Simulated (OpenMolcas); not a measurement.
# Pd⁵⁺ among point charges: CASSCF and CASPT2 levels and susceptibility, part 2 of 2

Aim: the splitting of the states of Pd⁵⁺ in the field of 6 point charges, its lowest levels with spin-orbit coupling and its magnetic susceptibility.

OpenMolcas 26.06; ANO-RCC-VTZP, DKH2, active space 5 electrons in 5 orbitals (4d), orbitals: per spin and parity. Surroundings: 6 point charges of -1.7 e arranged as an octahedron (Oh), 2.13 Å from the ion. Earlier steps stand in the parts before.

### Step 7. CASPT2: IPEA 0.25, imaginary shift 0.1 (closed shells correlated: 4s 4p)

Contents of a.inp:

```
>>> COPY JOB001 $Project.JobIph
&CASPT2
Multistate=1 1
Frozen=8 6
IPEA=0.25
Imaginary=0.1
MaxIter=60
WThr=0.0 0.3 0.05
PrWF=0.5
NoMix
>>> COPY JOB002 $Project.JobIph
&CASPT2
Multistate=24 1 2 3 4 5 6 7 8 9 10 11 12 13 14 15 16 17 18 19 20 21 22
23 24
NoMult
Frozen=8 6
IPEA=0.25
Imaginary=0.1
MaxIter=60
WThr=0.0 0.3 0.05
PrWF=0.5
NoMix
>>> COPY JOB003 $Project.JobIph
&CASPT2
Multistate=75 1 2 3 4 5 6 7 8 9 10 11 12 13 14 15 16 17 18 19 20 21 22
23 24 25 26 27 28 29 30 31 32 33 34 35 36 37 38 39 40 41 42 43 44 45 46
47 48 49 50 51 52 53 54 55 56 57 58 59 60 61 62 63 64 65 66 67 68 69 70
71 72 73 74 75
NoMult
Frozen=8 6
IPEA=0.25
Imaginary=0.1
MaxIter=60
WThr=0.0 0.3 0.05
PrWF=0.5
NoMix
```

Output:

```text
Orbital specifications:
      -----------------------

      Symmetry species                           1   2
                                                ag  au
      Frozen orbitals                            8   6
      Inactive orbitals                          1   3
      Active orbitals                            5   0
      Secondary orbitals                        22  23
      Deleted orbitals                           0   0
      Number of basis functions                 36  32
Type of calculation                        SS-CASPT2
      Fock operator                              state-specific
      IPEA shift                                 0.25
      Real shift                                 0.00
      Imaginary shift                            0.10
      The input orbitals will be transformed to quasi-canonical
Reference energy:       -5048.6110329167
      E2 (Non-variational):      -0.3563749147
      Shift correction:          -0.0000820877
      E2 (Variational):          -0.3564570024
      Total energy:           -5048.9674899191
      Residual norm:              0.0000000882
      Reference weight:           0.95160
      Contributions to the CASPT2 correlation energy
      Active & Virtual Only:         -0.0660325355
      One Inactive Excited:          -0.1880527455
      Two Inactive Excited:          -0.1022896337
::    CASPT2 Root  1     Total energy:  -5048.96748992
Orbital specifications:
      -----------------------

      Symmetry species                           1   2
                                                ag  au
      Frozen orbitals                            8   6
      Inactive orbitals                          1   3
      Active orbitals                            5   0
      Secondary orbitals                        22  23
      Deleted orbitals                           0   0
      Number of basis functions                 36  32
Type of calculation                        SS-CASPT2
      Fock operator                              state-specific
      IPEA shift                                 0.25
      Real shift                                 0.00
      Imaginary shift                            0.10
      The input orbitals will be transformed to quasi-canonical
Reference energy:       -5048.4661084310
      E2 (Non-variational):      -0.3699919539
      Shift correction:          -0.0000880884
      E2 (Variational):          -0.3700800423
      Total energy:           -5048.8361884733
      Residual norm:              0.0000000308
      Reference weight:           0.94935
      Contributions to the CASPT2 correlation energy
      Active & Virtual Only:         -0.0736395452
      One Inactive Excited:          -0.1930137007
      Two Inactive Excited:          -0.1033387080
Reference energy:       -5048.4661084310
      E2 (Non-variational):      -0.3700538495
      Shift correction:          -0.0000881509
      E2 (Variational):          -0.3701420005
      Total energy:           -5048.8362504315
      Residual norm:              0.0000000307
      Reference weight:           0.94933
      Contributions to the CASPT2 correlation energy
      Active & Virtual Only:         -0.0736764045
      One Inactive Excited:          -0.1930277087
      Two Inactive Excited:          -0.1033497364
::    CASPT2 Root  1     Total energy:  -5048.83618847
::    CASPT2 Root  2     Total energy:  -5048.83625043
::    CASPT2 Root  3     Total energy:  -5048.83632490
::    CASPT2 Root  4     Total energy:  -5048.83487465
::    CASPT2 Root  5     Total energy:  -5048.83486996
::    CASPT2 Root  6     Total energy:  -5048.83486324
::    CASPT2 Root  7     Total energy:  -5048.83366698
::    CASPT2 Root  8     Total energy:  -5048.83360490
::    CASPT2 Root  9     Total energy:  -5048.83259251
::    CASPT2 Root 10     Total energy:  -5048.80486171
::    CASPT2 Root 11     Total energy:  -5048.80494131
::    CASPT2 Root 12     Total energy:  -5048.80407113
::    CASPT2 Root 13     Total energy:  -5048.81026650
::    CASPT2 Root 14     Total energy:  -5048.81017128
::    CASPT2 Root 15     Total energy:  -5048.81018961
::    CASPT2 Root 16     Total energy:  -5048.80818017
::    CASPT2 Root 17     Total energy:  -5048.80811251
::    CASPT2 Root 18     Total energy:  -5048.74832398
::    CASPT2 Root 19     Total energy:  -5048.74869928
::    CASPT2 Root 20     Total energy:  -5048.74884849
::    CASPT2 Root 21     Total energy:  -5048.74861065
::    CASPT2 Root 22     Total energy:  -5048.74488593
::    CASPT2 Root 23     Total energy:  -5048.74500950
::    CASPT2 Root 24     Total energy:  -5048.74491320
Orbital specifications:
      -----------------------

      Symmetry species                           1   2
                                                ag  au
      Frozen orbitals                            8   6
      Inactive orbitals                          1   3
      Active orbitals                            5   0
      Secondary orbitals                        22  23
      Deleted orbitals                           0   0
      Number of basis functions                 36  32
Type of calculation                        SS-CASPT2
      Fock operator                              state-specific
      IPEA shift                                 0.25
      Real shift                                 0.00
      Imaginary shift                            0.10
      The input orbitals will be transformed to quasi-canonical
Reference energy:       -5048.4028292214
      E2 (Non-variational):      -0.3721512912
      Shift correction:          -0.0000875972
      E2 (Variational):          -0.3722388884
      Total energy:           -5048.7750681098
      Residual norm:              0.0000007144
      Reference weight:           0.94917
      Contributions to the CASPT2 correlation energy
      Active & Virtual Only:         -0.0709162288
      One Inactive Excited:          -0.2031347573
      Two Inactive Excited:          -0.0981003050
Reference energy:       -5048.4028292214
      E2 (Non-variational):      -0.3720441267
      Shift correction:          -0.0000875110
      E2 (Variational):          -0.3721316377
      Total energy:           -5048.7749608591
      Residual norm:              0.0000007125
      Reference weight:           0.94920
      Contributions to the CASPT2 correlation energy
      Active & Virtual Only:         -0.0708864076
      One Inactive Excited:          -0.2030709097
      Two Inactive Excited:          -0.0980868094
::    CASPT2 Root  1     Total energy:  -5048.77506811
::    CASPT2 Root  2     Total energy:  -5048.77496086
::    CASPT2 Root  3     Total energy:  -5048.77504724
::    CASPT2 Root  4     Total energy:  -5048.77369869
::    CASPT2 Root  5     Total energy:  -5048.77324595
::    CASPT2 Root  6     Total energy:  -5048.77334921
::    CASPT2 Root  7     Total energy:  -5048.77353761
::    CASPT2 Root  8     Total energy:  -5048.77245666
::    CASPT2 Root  9     Total energy:  -5048.77232116
::    CASPT2 Root 10     Total energy:  -5048.77250358
::    CASPT2 Root 11     Total energy:  -5048.77136408
::    CASPT2 Root 12     Total energy:  -5048.77109050
::    CASPT2 Root 13     Total energy:  -5048.77008820
::    CASPT2 Root 14     Total energy:  -5048.75736480
::    CASPT2 Root 15     Total energy:  -5048.75715678
::    CASPT2 Root 16     Total energy:  -5048.75729777
::    CASPT2 Root 17     Total energy:  -5048.75225561
::    CASPT2 Root 18     Total energy:  -5048.75218854
::    CASPT2 Root 19     Total energy:  -5048.74545702
::    CASPT2 Root 20     Total energy:  -5048.74542939
::    CASPT2 Root 21     Total energy:  -5048.74552149
::    CASPT2 Root 22     Total energy:  -5048.73946562
::    CASPT2 Root 23     Total energy:  -5048.74027979
::    CASPT2 Root 24     Total energy:  -5048.74016319
::    CASPT2 Root 25     Total energy:  -5048.74010731
::    CASPT2 Root 26     Total energy:  -5048.72944384
::    CASPT2 Root 27     Total energy:  -5048.72928197
::    CASPT2 Root 28     Total energy:  -5048.72948997
::    CASPT2 Root 29     Total energy:  -5048.72992402
::    CASPT2 Root 30     Total energy:  -5048.73016466
```

This run took 11 s in all on 1 thread of Arm Neoverse V2, shared host.

SS-CASPT2: lowest energy less the reference's lowest, -0.3565 hartree; reference weights 0.940 to 0.952.

Spin-free states, with their symmetry labels:

```tsv
state	degeneracy	E (cm-1)	free-ion L (%)
6A1	1	0	S (100)
4T1	3	28803	G (86)
4T2	3	29107	G (99)
4E	2	29378	G (100)
4A1	1	29607	G (100)
4T2	3	34519	D (98)
4E	2	34972	D (100)
4T1	3	35745	P (86)
2T2	3	42241	I (84)
2A2	1	42532	I (91)
2T1	3	42603	I (93)
2T2	3	42811	I (95)
2E	2	43075	I (98)
2A1	1	43325	I (100)
2T2	3	46137	D (60)
2E	2	47246	D (88)
4T1	3	48036	F (100)
4A2	1	48038	F (100)
2T1	3	48728	F (86)
4T2	3	48845	F (97)
2T2	3	49888	F (46)
2A2	1	50046	F (91)
2A1	1	51972	G (100)
2E	2	52113	G (46)
```

With spin-orbit coupling:

```csv
E (cm-1),Degeneracy,Label,2S+1,g
0,2,Γ7,6,3.33 3.33 3.33
0,4,Γ8,6,
27710,2,Γ7,4,2.01 2.01 2.01
28350,4,Γ8,4,
28550,4,Γ8,4,
28620,2,Γ7,4,2.19 2.19 2.19
28940,4,Γ8,4,
28970,2,Γ6,4,0.60 0.60 0.60
29260,2,Γ6,4,4.29 4.29 4.29
29310,4,Γ8,4,
29330,2,Γ7,4,2.85 2.85 2.85
29350,4,Γ8,4,
29530,2,Γ6,4,0.95 0.95 0.95
29680,4,Γ8,4,
32160,4,Γ8,4,
32730,2,Γ7,4,2.38 2.38 2.38
33000,4,Γ8,4,
34000,2,Γ6,4,1.27 1.27 1.27
34450,2,Γ6,4,0.85 0.85 0.85
34550,4,Γ8,4,
35000,2,Γ7,4,4.13 4.13 4.13
37090,2,Γ6,4,1.54 1.54 1.54
37490,4,Γ8,4,
37760,2,Γ7,4,2.34 2.34 2.34
```

Powder χT (cm³ K/mol): 4.35 at 2 K, 4.36 at 5 K, 4.36 at 10 K, 4.36 at 20 K, 4.36 at 50 K, 4.36 at 100 K, 4.36 at 150 K, 4.36 at 200 K, 4.36 at 250 K, 4.36 at 300 K.

A ligand-field fit to the states below 45000 cm-1 gives 10Dq = 1907 cm-1, B = 791 cm-1 and C = 4293 cm-1 (C/B = 5.42), with a deviation of 140 cm-1.

### Step 8. The methods side by side

A. CASSCF
B. SS-CASPT2, IPEA 0.25, imaginary shift 0.1 (closed shells correlated: 4s 4p)

```tsv
method	ground state	first gap with spin-orbit (cm-1)	χT at 300 K
A	6A1	0.2	4.36
B	6A1	0.3	4.36
```

### Step 9. What came out

The summary covers parts 1 to 2.

```
                 quantity                                                                        value
                   method  SS-CASPT2, IPEA 0.25, imaginary shift 0.1 (closed shells correlated: 4s 4p)
   spin-free ground state                                              6A1, 1-fold in its orbital part
             lowest level                                              2-fold Γ7, g = 3.33, 3.33, 3.33
               next level                                                                     0.3 cm⁻¹
              χT at 300 K                                                               4.36 cm³ K/mol
effective moment at 300 K                                                                      5.90 μB
```

Cost by method:

```tsv
method	time of its own steps	time with the reference
A. CASSCF	22 s	22 s
B. SS-CASPT2, IPEA 0.25, imaginary shift 0.1, +4s 4p	11 s	34 s
```

Times are of one thread on a shared host.

The spin-free ground state (6A1) comes to 100 % from free-ion S terms and keeps the highest spin of the shell. χT at 300 K is 4.36, against 4.39 cm³ K/mol for the spin alone, as a half-filled shell (L = 0) has no orbital moment. An active space of the d shell alone favours high spin; real ions in strong fields can be low spin. A ligand-field fit to the states below 45000 cm-1 gives 10Dq = 1907 cm-1, B = 791 cm-1 and C = 4293 cm-1 (C/B = 5.42), with a deviation of 140 cm-1. CASPT2 does not keep the components of a term degenerate, and the means are used. The field of point charges can differ much from that of real complexes. With metal d orbitals alone active, the gaps between spin states are rough; where two lie within a few thousand cm-1, their order is open. This is an electrostatic model: the charges have no orbitals.
